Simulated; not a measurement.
# Cd2TeS: single point with r2SCAN0 form with a typed share of exact exchange

Crystal: Cd2TeS.

```xyz
4
Lattice="4.4422 0.0000 0.0000 -2.2211 3.8471 0.0000 0.0000 0.0000 7.2696" Properties=species:S:1:pos:R:3 pbc="T T T"
Te    0.0000    0.0000    4.5801
Cd    0.0000    0.0000    0.1763
Cd    2.2211    1.2824    3.4425
S     2.2211    1.2824    0.8736
```

The cell comes from a database or a generator and needn't be the stable form of this composition.

```
Program                 : unnamed code
Task                    : single point
Functional              : r2SCAN0 form with a typed share of exact exchange
Potentials or basis     : built-in PAW
Cutoff                  : 500 eV (not typed: the program's choice for these potentials)
k mesh                  : 4 × 4 × 2
Occupations             : fermi-dirac, width 0.05 eV
Spin                    : no spin polarisation
Share of exact exchange : 0.1
```

* Pressure: -1.6 GPa
* Largest force: 0.062 eV/Å
* Band gap on the k mesh: 0.95 eV, direct

Forces on the atoms (eV/Å):
```
Te   0.000  0.000 -0.031
Cd   0.000  0.000 -0.022
Cd   0.000  0.000 -0.009
S    0.000  0.000  0.062
```

Stress tensor (GPa, compression positive):
```
-1.51  0.00  0.00
 0.00 -1.51  0.00
 0.00  0.00 -1.78
```

Levels at points of the mesh, in eV from the valence-band top:
```csv
k point,band 27,band 28,band 29,band 30,band 31,band 32,band 33,band 34,band 35,band 36
"(0.00, 0.00, 0.00)",-1.69,-1.69,-0.71,0.00,0.00,0.95,3.10,6.05,6.05,6.38
"(0.00, 0.00, -0.50)",-3.02,-1.62,-1.62,-0.10,-0.10,2.23,3.59,5.32,6.38,6.38
"(0.00, -0.50, 0.00)",-4.03,-3.10,-2.55,-1.79,-0.90,3.20,3.69,4.86,6.27,6.55
"(0.00, -0.50, -0.50)",-4.48,-2.40,-2.14,-1.53,-1.13,2.99,3.38,4.79,5.08,7.22
```

It took 52 s on 2 threads of Arm Neoverse V2 (shared host), peak memory 2 GiB.

Caveat: the k mesh is coarse (spacing up to 0.43 Å⁻¹), so the values aren't converged, least of all with exact exchange; spin-orbit coupling is left out, which moves the levels of the heavy elements; the PAW data sets come from PBE, with cores solved anew for the run's functional, which leaves a small shift of forces and pressure; the thresholds are loose for stress.
